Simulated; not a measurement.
**C₇H₄Cl₂O: a spread of methods and bases**

How do the results and run time of C₇H₄Cl₂O respond when the settings are drawn wide?

The runs use an electronic-structure code, Gaussian basis; the settings change from run to run.

**1. The relaxed structure**

An earlier PBE0-D4 in a triple-zeta def2 set relaxation fixed the geometry.

14 atoms, charge 0, spin multiplicity 1.

Atoms are counted from 1 here; the program's logs count them from 0.

Bond lengths: O1–C2 1.185 Å, C2–Cl3 1.786 Å, C2–C4 1.475 Å, C4–C5 1.396 Å, C4–C10 1.391 Å, C5–C6 1.379 Å, C5–H11 1.083 Å, C6–C7 1.389 Å, C6–H12 1.082 Å, C7–Cl8 1.720 Å, C7–C9 1.387 Å, C9–C10 1.382 Å, C9–H13 1.082 Å, C10–H14 1.082 Å. Angles: O1–C2–Cl3 119.3°, O1–C2–C4 125.6°, Cl3–C2–C4 115.1°, C2–C4–C5 116.6°, C2–C4–C10 123.8°, C5–C4–C10 119.6°, C4–C5–C6 120.5°, C4–C5–H11 118.9°, C6–C5–H11 120.6°, C5–C6–C7 119.1°, C5–C6–H12 121.0°, C7–C6–H12 119.9°, C6–C7–Cl8 119.4°, C6–C7–C9 121.2°, Cl8–C7–C9 119.4°, C7–C9–C10 119.3°, C7–C9–H13 119.9°, C10–C9–H13 120.8° and more.

**2. B2GP-PLYP/def2-SVPD**

This run has charge -1, multiplicity 2, density fitting with def2-universal-jkfit.

in.yaml

```yaml
crystal:
  periodic: [false, false, false]
  atoms:
    - {symbol: O, position_ang: [1.297322, -1.625343, -2.423815]}
    - {symbol: C, position_ang: [1.518986, -1.238265, -1.325716]}
    - {symbol: Cl, position_ang: [3.101295, -1.593393, -0.578099]}
    - {symbol: C, position_ang: [0.587909, -0.465843, -0.482451]}
    - {symbol: C, position_ang: [-0.658768, -0.170843, -1.036021]}
    - {symbol: C, position_ang: [-1.591273, 0.547813, -0.317181]}
    - {symbol: C, position_ang: [-1.273211, 0.974002, 0.965871]}
    - {symbol: Cl, position_ang: [-2.430576, 1.870848, 1.868373]}
    - {symbol: C, position_ang: [-0.039154, 0.690017, 1.531722]}
    - {symbol: C, position_ang: [0.889080, -0.030577, 0.804049]}
    - {symbol: H, position_ang: [-0.881812, -0.514875, -2.038178]}
    - {symbol: H, position_ang: [-2.560367, 0.780939, -0.738699]}
    - {symbol: H, position_ang: [0.186591, 1.032504, 2.533049]}
    - {symbol: H, position_ang: [1.853961, -0.256974, 1.237077]}
basis:
  gaussian: {orbitals: def2-SVPD, fitting: {mean_field: def2-universal-jkfit}}
total_charge: -1
magnetization: {spin_polarized: true, initial_magnetization: 1}
hamiltonian: {xc: {name: B2GP-PLYP}}
output: {forces: true}
```

Run with:

```console
> dft run in.yaml --threads 2 --pin off --events-out ev --progress --plain --max-ram 22528MiB --backend cpu
```

Output, cut to the lines that bear on the results:

```text
Functional definition: B2GP-PLYP
  name "B2GP-PLYP"
  cite "Karton, Tarnopolsky, Lamère, Schatz & Martin, J. Phys. Chem. A 112, 12868 (2008) doi:10.1021/jp801805p"
  cite "Becke, Phys. Rev. A 38, 3098 (1988) doi:10.1103/PhysRevA.38.3098"
  cite "Lee, Yang & Parr, Phys. Rev. B 37, 785 (1988) doi:10.1103/PhysRevB.37.785"
[...]
930 factors; integrals over basis functions are off by at most 2.0e-1 eV
[...]
mean field -34364.95534071 eV, -1262.8888153677 hartree, gradient 7.5e-6 eV, S^2 0.837494; 2 other end points of the search recorded, 0 dependent functions left out
18 core orbitals not correlated: weight in the atoms' cores, before any rotation towards them, 1.000 or more for the frozen orbitals, at most 0.000 for the correlated occupied ones
reference -34364.95549459 eV, -1262.8888210226 hartree; 27, 26 occupied and 204, 205 virtual orbitals, 930 factors
second order -45.24505345 eV of doubles, -0.00000000 eV of singles
[...]
Total energy: -34381.24371383 eV, -1263.4874020393 hartree
Atom 0 at     1.297322    -1.625343    -2.423815 Å, force    -0.359342    -1.412259    -3.567283 eV/Å
Atom 1 at     1.518986    -1.238265    -1.325716 Å, force    -1.903843     2.326563     3.426566 eV/Å
Atom 2 at     3.101295    -1.593393    -0.578099 Å, force     1.361231    -0.346316     0.549204 eV/Å
Atom 3 at     0.587909    -0.465843    -0.482451 Å, force     2.512344    -1.806438    -1.643437 eV/Å
Atom 4 at    -0.658768    -0.170843    -1.036021 Å, force    -1.451337     0.431390    -0.447024 eV/Å
Atom 5 at    -1.591273     0.547813    -0.317181 Å, force     0.161526    -0.320183    -0.564689 eV/Å
Atom 6 at    -1.273211     0.974002     0.965871 Å, force    -0.231423     0.085646    -0.037194 eV/Å
Atom 7 at    -2.430576     1.870848     1.868373 Å, force    -0.900122     0.700299     0.709245 eV/Å
Atom 8 at    -0.039154     0.690017     1.531722 Å, force     0.857158    -0.352159     0.044020 eV/Å
Atom 9 at     0.889080    -0.030577     0.804049 Å, force    -0.005735     0.663282     1.503047 eV/Å
Atom 10 at    -0.881812    -0.514875    -2.038178 Å, force    -0.036601    -0.057650    -0.167041 eV/Å
Atom 11 at    -2.560367     0.780939    -0.738699 Å, force    -0.216321     0.037653    -0.127669 eV/Å
Atom 12 at     0.186591     1.032504     2.533049 Å, force     0.084358     0.063543     0.227255 eV/Å
Atom 13 at     1.853961    -0.256974     1.237077 Å, force     0.128107    -0.013372     0.094999 eV/Å
Dipole moment:    -0.366761     0.403647     0.557993 e Å
```

Wall time 73 s (2 threads of AMD EPYC 7R13, shared host); peak memory 1.2 GiB.

Largest force 4.558 eV/Å, ⟨S²⟩ 0.837.

**3. BLYP/def2-TZVPP**

Options: atoms shaken by 0.03 Å, D3(BJ) dispersion.

in.yaml

```yaml
crystal:
  periodic: [false, false, false]
  atoms:
    - {symbol: O, position_ang: [1.361080, -1.651333, -2.421995]}
    - {symbol: C, position_ang: [1.467611, -1.217057, -1.341739]}
    - {symbol: Cl, position_ang: [3.127317, -1.588491, -0.543930]}
    - {symbol: C, position_ang: [0.570659, -0.447647, -0.500179]}
    - {symbol: C, position_ang: [-0.699688, -0.198959, -0.972734]}
    - {symbol: C, position_ang: [-1.605990, 0.530207, -0.281356]}
    - {symbol: C, position_ang: [-1.229568, 0.991671, 1.012991]}
    - {symbol: Cl, position_ang: [-2.411204, 1.906950, 1.842150]}
    - {symbol: C, position_ang: [-0.037781, 0.682215, 1.474937]}
    - {symbol: C, position_ang: [0.910069, -0.061201, 0.807071]}
    - {symbol: H, position_ang: [-0.921929, -0.530130, -2.094982]}
    - {symbol: H, position_ang: [-2.523481, 0.810197, -0.747584]}
    - {symbol: H, position_ang: [0.139319, 1.009053, 2.537671]}
    - {symbol: H, position_ang: [1.888139, -0.250047, 1.203957]}
basis:
  gaussian: {orbitals: def2-TZVPP}
hamiltonian: {xc: {name: BLYP}, dispersion: d3bj}
```

Run with:

```console
> dft run in.yaml --threads 2 --pin off --events-out ev --progress --plain --max-ram 22528MiB --backend cuda --devices 0, --max-vram 18GiB
```

Output:

```text
Functional definition: BLYP
  name "BLYP"
  cite "Becke, Phys. Rev. A 38, 3098 (1988) doi:10.1103/PhysRevA.38.3098"
  cite "Lee, Yang & Parr, Phys. Rev. B 37, 785 (1988) doi:10.1103/PhysRevB.37.785"
  parameter beta = 0.0042
  parameter a = 0.04918
  parameter b = 0.132
  parameter c = 0.2533
  parameter d = 0.349
  exchange = b88_x(beta = beta)
  correlation = lyp_c(a = a, b = b, c = c, d = d)
2235 factors; their error is unknown
mean field evaluation 1: about -34388.6745 eV, gradient 1.1e2 eV
mean field evaluation 2: about -34206.4808 eV, gradient 2.8e2 eV
mean field evaluation 4: about -34407.7607 eV, gradient 6.3e1 eV
mean field evaluation 8: about -34417.2279 eV, gradient 1.2e0 eV
mean field evaluation 16: about -34417.1747 eV, gradient 2.0e-2 eV
mean field -34417.17469610 eV, -1264.8078412826 hartree, gradient 1.4e-5 eV, S^2 0.000000; 0 other end points of the search recorded, 0 dependent functions left out
reference -34417.17513824 eV, -1264.8078575311 hartree; 44, 44 occupied and 344, 344 virtual orbitals, 2235 factors
Total energy: -34418.24353755 eV, -1264.8471204815 hartree
```

Wall time 1.8 s (1 × H100 (card shared with other runs) with 2 threads of AMD EPYC 7R13, shared host); peak host memory 0.92 GiB.

**4. CAM-B3LYP/def2-TZVPD**

Set apart from the defaults: charge +1, multiplicity 2, D4 dispersion.

in.yaml

```yaml
crystal:
  periodic: [false, false, false]
  atoms:
    - {symbol: O, position_ang: [1.297322, -1.625343, -2.423815]}
    - {symbol: C, position_ang: [1.518986, -1.238265, -1.325716]}
    - {symbol: Cl, position_ang: [3.101295, -1.593393, -0.578099]}
    - {symbol: C, position_ang: [0.587909, -0.465843, -0.482451]}
    - {symbol: C, position_ang: [-0.658768, -0.170843, -1.036021]}
    - {symbol: C, position_ang: [-1.591273, 0.547813, -0.317181]}
    - {symbol: C, position_ang: [-1.273211, 0.974002, 0.965871]}
    - {symbol: Cl, position_ang: [-2.430576, 1.870848, 1.868373]}
    - {symbol: C, position_ang: [-0.039154, 0.690017, 1.531722]}
    - {symbol: C, position_ang: [0.889080, -0.030577, 0.804049]}
    - {symbol: H, position_ang: [-0.881812, -0.514875, -2.038178]}
    - {symbol: H, position_ang: [-2.560367, 0.780939, -0.738699]}
    - {symbol: H, position_ang: [0.186591, 1.032504, 2.533049]}
    - {symbol: H, position_ang: [1.853961, -0.256974, 1.237077]}
basis:
  gaussian: {orbitals: def2-TZVPD}
total_charge: 1
magnetization: {spin_polarized: true, initial_magnetization: 1}
hamiltonian: {xc: {name: CAM-B3LYP}, dispersion: d4}
output: {forces: true}
```

Same command.

Output, cut to the lines that bear on the results:

```text
Functional definition: CAM-B3LYP
  name "CAM-B3LYP"
  cite "Yanai, Tew & Handy, Chem. Phys. Lett. 393, 51 (2004) doi:10.1016/j.cplett.2004.06.011"
  cite "Iikura, Tsuneda, Yanai & Hirao, J. Chem. Phys. 115, 3540 (2001) doi:10.1063/1.1383587"
  cite "Becke, Phys. Rev. A 38, 3098 (1988) doi:10.1103/PhysRevA.38.3098"
  cite "Lee, Yang & Parr, Phys. Rev. B 37, 785 (1988) doi:10.1103/PhysRevB.37.785"
  cite "Vosko, Wilk & Nusair, Can. J. Phys. 58, 1200 (1980) doi:10.1139/p80-159"
[...]
  # Exact exchange under (alpha + beta erf(omega r))/r, Becke's under what is left of 1/r.
[...]
2198 factors; their error is unknown
731 factors; integrals over basis functions are off by at most 3.9e-5 eV
[...]
mean field -34407.26502229 eV, -1264.4436674874 hartree, gradient 2.3e-6 eV, S^2 0.775767; 4 other end points of the search recorded, 0 dependent functions left out
[...]
Atom 4 at    -0.658768    -0.170843    -1.036021 Å, force    -1.533914     0.618403    -0.102115 eV/Å
Atom 5 at    -1.591273     0.547813    -0.317181 Å, force     0.032573    -0.765615    -1.703585 eV/Å
Atom 6 at    -1.273211     0.974002     0.965871 Å, force    -1.676907     1.184788     1.038361 eV/Å
Atom 7 at    -2.430576     1.870848     1.868373 Å, force     1.035997    -0.795675    -0.789552 eV/Å
Atom 8 at    -0.039154     0.690017     1.531722 Å, force     1.876656    -0.659185     0.348552 eV/Å
Atom 9 at     0.889080    -0.030577     0.804049 Å, force    -0.132116     0.653578     1.357753 eV/Å
Atom 10 at    -0.881812    -0.514875    -2.038178 Å, force    -0.005282     0.019796     0.039809 eV/Å
Atom 11 at    -2.560367     0.780939    -0.738699 Å, force     0.049619    -0.022217    -0.003003 eV/Å
Atom 12 at     0.186591     1.032504     2.533049 Å, force     0.018875    -0.025263    -0.039517 eV/Å
Atom 13 at     1.853961    -0.256974     1.237077 Å, force    -0.067707     0.024350    -0.012016 eV/Å
Dipole moment:    -0.828048     0.648378     0.661685 e Å
```

Run time: 11 s. Hardware: 1 × H100 (card shared with other runs) with 2 threads of AMD EPYC 7R13, shared host; peak host memory 1.2 GiB.

Largest force 2.301 eV/Å, ⟨S²⟩ 0.776.

**5. B97M-V/6-31G***

Set apart from the defaults: relativity set to none.

in.yaml, as its differences from that of step 4:

```diff
@@ -18,6 +18,4 @@
 basis:
-  gaussian: {orbitals: def2-TZVPD}
-total_charge: 1
-magnetization: {spin_polarized: true, initial_magnetization: 1}
-hamiltonian: {xc: {name: CAM-B3LYP}, dispersion: d4}
+  gaussian: {orbitals: "6-31G*"}
+hamiltonian: {xc: {name: B97M-V}, pseudopotentials: {relativity: none}}
 output: {forces: true}
```

Run with:

```console
> dft run in.yaml --threads 2 --pin off --events-out ev --progress --plain --max-ram 22528MiB --backend cpu
```

Output, cut to the lines that bear on the results:

```text
Functional definition: B97M-V
  name "B97M-V"
  cite "Mardirossian & Head-Gordon, J. Chem. Phys. 142, 074111 (2015) doi:10.1063/1.4907719"
  cite "Becke, J. Chem. Phys. 107, 8554 (1997) doi:10.1063/1.475007"
  cite "Vydrov & Van Voorhis, J. Chem. Phys. 133, 244103 (2010) doi:10.1063/1.3521275"
  # Of w^i u^j: cxij and so on, Table III.
[...]
  gx(w, u) = cx00 + cx01*u + cx02*u^2 + (cx10 + cx11*u)*w
  gss(w, u) = css00 + css02*u^2 + css10*w + (css32*w^3 + css42*w^4)*u^2
  gos(w, u) = cos00 + cos01*u + cos03*u^3 + cos10*w + cos32*w^3*u^2
[...]
      + integral(e_c_pw_mod_opposite_spin*gos(b97_w_opposite, b97_u_opposite)) + vv10(b, c)
1894 factors; their error is unknown
[...]
mean field -34409.35385574 eV, -1264.5204307006 hartree, gradient 8.2e-5 eV, S^2 0.000000; 0 other end points of the search recorded, 0 dependent functions left out
[...]
Atom 4 at    -0.658768    -0.170843    -1.036021 Å, force    -0.073715    -0.063782    -0.220000 eV/Å
Atom 5 at    -1.591273     0.547813    -0.317181 Å, force    -0.190793     0.032297    -0.107860 eV/Å
Atom 6 at    -1.273211     0.974002     0.965871 Å, force     0.066499    -0.054351    -0.067010 eV/Å
Atom 7 at    -2.430576     1.870848     1.868373 Å, force    -0.200682     0.154460     0.156172 eV/Å
Atom 8 at    -0.039154     0.690017     1.531722 Å, force     0.078451     0.053364     0.202815 eV/Å
Atom 9 at     0.889080    -0.030577     0.804049 Å, force     0.172845    -0.006612     0.154478 eV/Å
Atom 10 at    -0.881812    -0.514875    -2.038178 Å, force     0.007581     0.012670     0.036130 eV/Å
Atom 11 at    -2.560367     0.780939    -0.738699 Å, force     0.020743    -0.005934     0.006008 eV/Å
Atom 12 at     0.186591     1.032504     2.533049 Å, force    -0.001495    -0.008115    -0.020295 eV/Å
Atom 13 at     1.853961    -0.256974     1.237077 Å, force    -0.055857     0.028671     0.009486 eV/Å
Dipole moment:    -0.293858     0.266851     0.318384 e Å
```

Run time: 16 s. Hardware: 2 threads of AMD EPYC 7R13, shared host; peak memory 0.41 GiB.

Largest force 0.825 eV/Å, dipole 2.44 D.

[end of part 1 of 2]
